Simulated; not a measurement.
# In2SbAs: an energy map of one atom

Aim: for In2SbAs, map the energy of atom 4 (As) over a plane.

Computed with an electronic-structure code (DFT r2SCAN, scalar-relativistic, plane waves, PAW, unless a step's input says otherwise).

2 further runs of the same task are left out: 2 set aside as unsound or not needed.

### Step 1. The structure to begin with

It takes space group R3m (No. 160, trigonal). Conventional cell: a = 4.480 Å, b = 4.480 Å, c = 21.975 Å, α = 90.00°, β = 90.00°, γ = 120.00°. In (site symmetry 3m) is surrounded by 1 As at 2.65 Å and 3 Sb at 2.79 Å. In (site symmetry 3m) is surrounded by 3 As at 2.71 Å and 1 Sb at 2.84 Å. Sb (site symmetry 3m) has 4 In at 2.79 to 2.84 Å in its first shell of neighbours. Around As (site symmetry 3m) lie 4 In at 2.65 to 2.71 Å.

Structure file:

```xyz
4
Lattice="2.2399 1.2932 7.3251 -2.2399 1.2932 7.3251 0.0000 -2.5864 7.3251" Properties=species:S:1:pos:R:3 pbc="T T T"
In    0.0000    0.0000   21.8678
In    0.0000    0.0000   11.0894
Sb    0.0000    0.0000    8.2534
As    0.0000    0.0000   19.2216
```

It goes back to an entry of the Materials Project, which need not be the stable form.

It is the result of an earlier relaxation at this level (volume 31.83 Å³/atom; gap on the mesh: none (metal)).

### Step 2. The undisturbed cell

File input.yaml:

```yaml
crystal:
  lattice:
    - [2.2399301615, 1.2932242817, 7.3251183649]
    - [-2.2399301615, 1.2932242817, 7.3251183649]
    - [0.0, -2.5864485634, 7.3251183649]
  atoms:
    - { symbol: In, position: [0.9951053948, 0.9951053948, 0.9951053948] }
    - { symbol: In, position: [0.5046282426, 0.5046282426, 0.5046282426] }
    - { symbol: Sb, position: [0.3755764981, 0.3755764981, 0.3755764981] }
    - { symbol: As, position: [0.8746898646, 0.8746898646, 0.8746898646] }
basis:
  ecutwfc: 500
kpoints:
  mp_grid: { grid: [12, 12, 12] }
hamiltonian:
  xc: r2scan
scf:
  occupations: { method: gaussian, width: 0.15 }
output:
  forces: true
  stress: true
  eigenvalues: true
  write_density: true
  write_potential: true
  elf: true
  volumetric_format: npy
```

Run with:

```
dft run input.yaml --threads 2 --pin off --max-ram 5120MiB --backend cpu --events-out ev --progress --plain --runs-dir out
```

The log of the run:

```text
Warning: RAYON_NUM_THREADS=2 ignored (pool sized by the plan → 2); use --threads N
basis.fft_grid_basis auto: the FFT boxes are laid along the combinations [[1, -1, 0], [0, 1, 0], [0, -1, 1]] of the cell's own vectors, 4.480, 7.768 and 4.480 Å long. The dense box has 36×60×36 points. Along the cell's own vectors, as sized, it would have 60×60×60, 2.78 times as many. Of the 6 symmetry operations that the crystal satisfies within crystal.symmetry.tolerance (time reversal apart; of a slab, those that keep its plane) the dense box along the cell's own vectors carries 6, and the one as laid loses 4 of those. basis.fft_grid_basis: typed keeps the cell's own vectors: state it where this run's energies or levels are differenced outside the engine with another run's, or held beside a run that keeps those vectors. Those combinations have planes normal to reciprocal vector 3, as the cell's own vectors have. Each planar average written beside output.write_density, output.write_potential has a row for each plane of the box: 36. The volumetric files lie along those combinations, not along the cell's own vectors: a cube or XSF file states them, and fields.json those of NumPy files.
Engine: dft, x86_64-unknown-linux-gnu
Pseudopotentials: kind: paw
Pseudopotential: In, paw, valence charge 13, recommended cutoff 500 eV (meta_gga), In.paw
Pseudopotential: Sb, paw, valence charge 15, recommended cutoff 500 eV (meta_gga), Sb.paw
Pseudopotential: As, paw, valence charge 15, recommended cutoff 500 eV (meta_gga), As.paw
Functional definition: r2SCAN
  parameter k0 = 0.174
  parameter k1 = 0.065
  parameter a1 = 4.9479
  exchange = r2scan_x(k0 = k0, k1 = k1, a1 = a1)
  correlation = r2scan_c
Crystal: 4 atoms, lattice volume = 127.313 Å³
Basis set: ecut = 500 eV, 3261 PW (Γ), FFT grids on a1−a2, a2, −a2+a3, exchange–correlation on 144×240×144 points (64 copies of the dense FFT grid, shifted against one another)
Bands: 34, of which v1, the nominal top of the filled ones, is band 28 counted from 1 (27 counted from 0)
Symmetry: 6 space group operations
Space group: R3m (ITA 160), of the structure as read, at distance tolerance 5.0e-5 Å
k-points: 189 of 1728 (time reversal used)
Non-local potential: In, projectors of the file, l = 0: 2, l = 1: 2, l = 2: 2, l = 3: 2
Non-local potential: Sb, projectors of the file, l = 0: 2, l = 1: 2, l = 2: 2, l = 3: 2
Non-local potential: As, projectors of the file, l = 0: 2, l = 1: 2, l = 2: 3, l = 3: 1
PAW form: soft (Blöchl's): semilocal exchange-correlation on the pseudo side does not see the compensation charge
PAW frozen core: In, regenerated for the run's functional (the file was generated under x = pbe(κ = 0.804, μ = 0.2195149727645171), c = pbe(β = 0.06672455060314922))
PAW frozen core: Sb, regenerated for the run's functional (the file was generated under x = pbe(κ = 0.804, μ = 0.2195149727645171), c = pbe(β = 0.06672455060314922))
PAW frozen core: As, regenerated for the run's functional (the file was generated under x = pbe(κ = 0.804, μ = 0.2195149727645171), c = pbe(β = 0.06672455060314922))
PAW one-centre angular grid: In, 590 points (default); XC on 289 of its mesh's 2783 points in the sphere
PAW one-centre angular grid: Sb, 590 points (default); XC on 160 Gauss nodes
PAW one-centre angular grid: As, 590 points (default); XC on 160 Gauss nodes
Initial density: superposition of atomic densities (neutral atoms: chi_scale 0, normalization atom), corrected by the library's trained network
Initial wavefunctions: pseudopotential atomic-orbital guess
Functional: x = r2scan, c = r2scan; τ floored in thin density (d = 2e-4 eV/Å³)
SCF iter   1: F=—  HF=-22588.494252 eV  |F-HF|=—  |Δ(HF+E_count)|=         —  Δρ=6.01e-3  dr2=3.19e-2  dr2_τ=1.34e-2  ethr=1.77e-3  ⟨swp⟩=6.4  Hψ=28311  notcnv=0
preconditioner: auto → Resta (q_TF=auto, 2.379 Å⁻¹)  ε∞=2.9  [insulator: Δε(μ)=0.230 eV  Ē_g=14.278 eV  σ=0.150 eV  W_gap=0.60  n_scr=28 (ndim 8)  ℏωp=19.7 eV  f_vac=0.114  D(μ)=0.06/eV (n_scr^D=0)  ε∞_Penn≈2.9]
SCF iter   2: F=—  HF=-22588.504946 eV  |F-HF|=—  |Δ(HF+E_count)|=   1.07e-2  Δρ=2.42e-3  dr2=5.93e-3  dr2_τ=1.57e-4  ethr=5.69e-5  ⟨swp⟩=2.0  Hψ=13345  notcnv=0  defer=84
SCF iter   3: F=—  HF=-22588.505099 eV  |F-HF|=—  |Δ(HF+E_count)|=   1.53e-4  Δρ=7.68e-4  dr2=7.88e-4  dr2_τ=1.04e-5  ethr=1.06e-5  ⟨swp⟩=2.9  Hψ=9697  notcnv=0  defer=86
SCF iter   4: F=—  HF=-22588.505223 eV  |F-HF|=—  |Δ(HF+E_count)|=   1.24e-4  Δρ=1.69e-4  dr2=6.24e-5  dr2_τ=1.79e-6  ethr=1.41e-6  ⟨swp⟩=2.0  Hψ=11420  notcnv=0  defer=86
SCF iter   5: F=—  HF=-22588.505201 eV  |F-HF|=—  |Δ(HF+E_count)|=   2.20e-5  Δρ=7.30e-5  dr2=8.10e-6  dr2_τ=1.73e-7  ethr=1.11e-7  ⟨swp⟩=2.0  Hψ=11439  notcnv=0  defer=84
SCF iter   6: F=—  HF=-22588.505206 eV  |F-HF|=—  |Δ(HF+E_count)|=   5.05e-6  Δρ=1.75e-5  dr2=7.82e-7  dr2_τ=9.88e-9  ethr=1.45e-8  ⟨swp⟩=2.3  Hψ=9452  notcnv=0  defer=84
SCF iter   7: F=-22588.505206 eV  HF=-22588.505206 eV  |F-HF|=1.59e-8  |Δ(HF+E_count)|=   1.98e-7  Δρ=6.05e-6  dr2=6.16e-8  dr2_τ=1.49e-9  ethr=1.79e-10  ⟨swp⟩=15.2  Hψ=53802  notcnv=0
SCF 1 converged in 7 iterations: F = -22588.505206 eV  dr2 = 6.16e-8
  Residual-converged pass: ⟨swp⟩=1.0  Hψ=7185  notcnv=0  max |occ|·‖R‖ = 7.0e-9 eV (tolerance 1.0e-8 eV)  dr2=6.16e-8  dr2_τ=1.49e-9  dr2_onsite=8.83e-9  max |Δocc| = 6.8e-11
SCF converged after 7 iterations
Free energy (F): -22588.505206 eV
Harris-Foulkes:  -22588.505206 eV  (|F-HF|=1.59e-8)
Internal energy: -22588.504506 eV  (E = F + TS)
E sigma→0 (E₀):  -22588.504856 eV
Entropy (-TS):   -0.000700 eV (-0.175 meV/atom)
Fermi energy:    7.228059 eV
--- Per-component energies (eV) ---
  E_band       = -631.674572
  E_kinetic    = 794.683926
  E_local      = -6596.941611  (includes V_loc(G=0)·N_el)
  E_nonlocal   = 429.455269
  E_hartree    = 3015.185397
  E_xc         = -602.196240
  E_vxc        = -398.907936  (∫ρ·V_xc dr)
  E_paw        = -14820.791304  (= ΣΔE_a)
  E_vpaw       = -916.453824  (= ΣTr[D̂ρ^β])
  E_aug_tail   = 0.000009  (compensation charges beyond the density's cutoff)
  E_vtau       = 26.129478  (kinetic-family band-sum trace: ∫τ·v_τ [+ j·A + Jᵃ·Aᵃ] dr)
  E_ewald      = -4808.879673
  E_core_change = 0.979721  (= ΣΔE_core)
  E_smearing   = -0.000700  (= −TS)
  E_closure    = -0.000000  (closes the sum)
  Σ components = -22588.505206   (vs F -22588.505206, Δ=0.00e0)
--- Forces (eV/Å), atoms counted from 1 ---
  atom   1  In    -0.00000000    -0.00000000    -0.00037671
  atom   2  In    -0.00000000    -0.00000000     0.00108988
  atom   3  Sb     0.00000000     0.00000000    -0.00028827
  atom   4  As     0.00000000    -0.00000000    -0.00042774
  max |Σ_I F_I| component: 2.84e-6 eV/Å
--- Stress (GPa, compression-positive) ---
       -0.003804       0.000000       0.000000
        0.000000      -0.003804       0.000000
        0.000000       0.000000      -0.000479
  P = ⅓ Tr σ = -0.0027 GPa (-0.027 kbar)
--- Band table (eV; the first three rows and the last of 189) ---
  k-point 0: bands = ["-28.8982", "-28.8982", "-28.8894", "-28.8845", "-28.8845", "-22.0084", "-22.0033", "-22.0033", "-21.9803", "-21.9803", "-8.1693", "-8.1050", "-8.1050", "-8.0271", "-8.0271", "-7.9258", "-7.8749", "-7.8749", "-7.7846", "-7.7846", "-4.7305", "-2.9445", "1.3020", "5.8207", "5.8207", "6.5861", "6.9171", "7.1547", "7.1547", "8.3905", "10.6720", "10.6720", "10.6978", "11.5004"]
  k-point 1: bands = ["-28.8982", "-28.8981", "-28.8894", "-28.8845", "-28.8845", "-22.0083", "-22.0034", "-22.0032", "-21.9803", "-21.9801", "-8.1705", "-8.1071", "-8.1028", "-8.0280", "-8.0267", "-7.9245", "-7.8767", "-7.8729", "-7.7857", "-7.7847", "-4.6764", "-2.8983", "1.3317", "5.2065", "5.7435", "6.1376", "6.7751", "6.9940", "7.5663", "8.9236", "10.5399", "10.8935", "10.9133", "11.3515"]
  k-point 2: bands = ["-28.8982", "-28.8981", "-28.8894", "-28.8845", "-28.8845", "-22.0081", "-22.0035", "-22.0031", "-21.9803", "-21.9797", "-8.1754", "-8.1110", "-8.0969", "-8.0301", "-8.0254", "-7.9229", "-7.8799", "-7.8676", "-7.7885", "-7.7846", "-4.5201", "-2.7667", "1.3994", "4.3406", "5.1021", "5.5504", "6.4517", "6.6249", "8.3207", "9.4915", "10.3337", "11.1832", "11.4275", "11.6648"]
  k-point 188: bands = ["-28.8982", "-28.8982", "-28.8894", "-28.8845", "-28.8845", "-22.0084", "-22.0033", "-22.0033", "-21.9803", "-21.9803", "-8.1660", "-8.1040", "-8.1040", "-8.0260", "-8.0260", "-7.9307", "-7.8767", "-7.8767", "-7.7850", "-7.7850", "-4.5242", "-3.4085", "3.2008", "3.4252", "5.9687", "5.9687", "6.8452", "6.8452", "7.6433", "8.9411", "11.3334", "11.3334", "11.4672", "11.4672"]
```

It took 33 s on 2 threads of AMD EPYC 9R45 (Zen 5), shared host; peak memory 1.3 GiB.

Axes a, b and c in the maps are those of this run's conventional cell (a, b, c = 4.480, 4.480, 21.975 Å).

Density in a lattice plane of the grid's cell (edges 4.48 and 21.98 Å, at 0.333 of the third edge), which holds In and Sb and As.

Ten even steps from ' ' (0.01 e/Å³) to '@' (22.82 e/Å³):
```
            
            
        --  
            
            
        ##  
            
            
            
            
            
            
        ::  
        ..  
            
        @@  
            
            
            
            
```
Columns run along the first of these edges and rows up along the second, over one cell in 6 and 20 even steps from the bottom left corner. Atoms in the plane (fractional): In at (0.67, 0.33), In at (0.67, 0.84), Sb at (0.67, 0.71), As at (0.67, 0.21).

ELF in the same plane.

Ten even steps from ' ' (0.00) to '@' (0.73):
```
..::..      
++**++::::--
**##**--  --
::  ::------
==  ==**++**
%%--%%--  --
==--==##**##
..--..      
##@@##..  ..
======..  ..
..::..      
******--::--
######--  --
::..::--..--
--  --@@@@@@
##::##%%::%%
--::--##%%##
::++::      
##%%##..  ..
++++**..  ..
```
Columns run along the first of these edges and rows up along the second, over one cell in 6 and 20 even steps from the bottom left corner. Atoms in the plane (fractional): In at (0.67, 0.33), In at (0.67, 0.84), Sb at (0.67, 0.71), As at (0.67, 0.21).

Both are smooth fields of the valence electrons: close to the nuclei they are not physical.

Maxima of ELF outside the ion cores: 0.76 on the As–In line, 1.1 Å from As; 0.69 on the Sb–In line, 1.3 Å from Sb; 0.67 beside Sb, off the lines to its neighbours, 1.3 Å from Sb.

The reference gives a free energy of -22588.5052 eV, pressure 0.00 GPa, largest force 0.001 eV/Å and gap on the mesh none (metal).

### Step 3. Setting up an energy map of one atom

Atom 4 (As) is moved by p along (0.000, 1.000, 0.000) and q along (0.000, 0.000, 1.000) (Å), all else fixed; its images in the other cells move with it. Points alike by symmetry are run once.

[end of part 1 of 3]
